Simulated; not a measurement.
An input for the program (TeAs):

File input.yaml:

```yaml
crystal:
  lattice:
    - [0.0, 3.0447835126, 3.0447835126]
    - [3.0447835126, 0.0, 3.0447835126]
    - [3.0447835126, 3.0447835126, 0.0]
  atoms:
    - { symbol: Te, position: [0.5, 0.5, 0.5] }
    - { symbol: As, position: [0.0, 0.0, 0.0] }
hamiltonian:
  xc: pbe0
  pseudopotentials: { kind: paw_fr }
magnetization:
  noncollinear: true
  spin_orbit: true
kpoints:
  mp_grid: { grid: [4, 4, 4] }
scf:
  occupations: { method: fermi_dirac, width: 0.005 }
  exx: { singularity: none }
output:
  forces: true
  stress: true
  eigenvalues: true
  bader: true
  populations: intrinsic
```

Potentials or basis: built-in PAW.

Run with:

```bash
$ dft run input.yaml --threads 1 --pin off --max-ram 2560MiB --backend cpu --events-out ev --progress --plain --runs-dir out
```

Task: Does this run start?

Result: The run stopped without a result. It printed:

Output:

```text
Error: inconsistent input (scf.exx.singularity, hamiltonian.xc): set with a full-range or long-range-corrected hybrid — none is a screened kernel's own limit at zero transfer, and a kernel that reaches to infinity, as the full-range 1/r kernel does, has no limit at zero transfer: the energy would be off by the term that is dropped there, and fall without bound as one side of the cell is lengthened; leave scf.exx.singularity out, under which every functional takes the treatment of its own kernel, or, where the run takes it, use `singularity: regularized`
```

Timing: the run behind this (2 atoms in its input) lasted 1 s of wall time on one thread of AMD EPYC 9B45 (Zen 5), with a peak memory of 0.13 GiB. The host was shared with other jobs. The program was a development build.
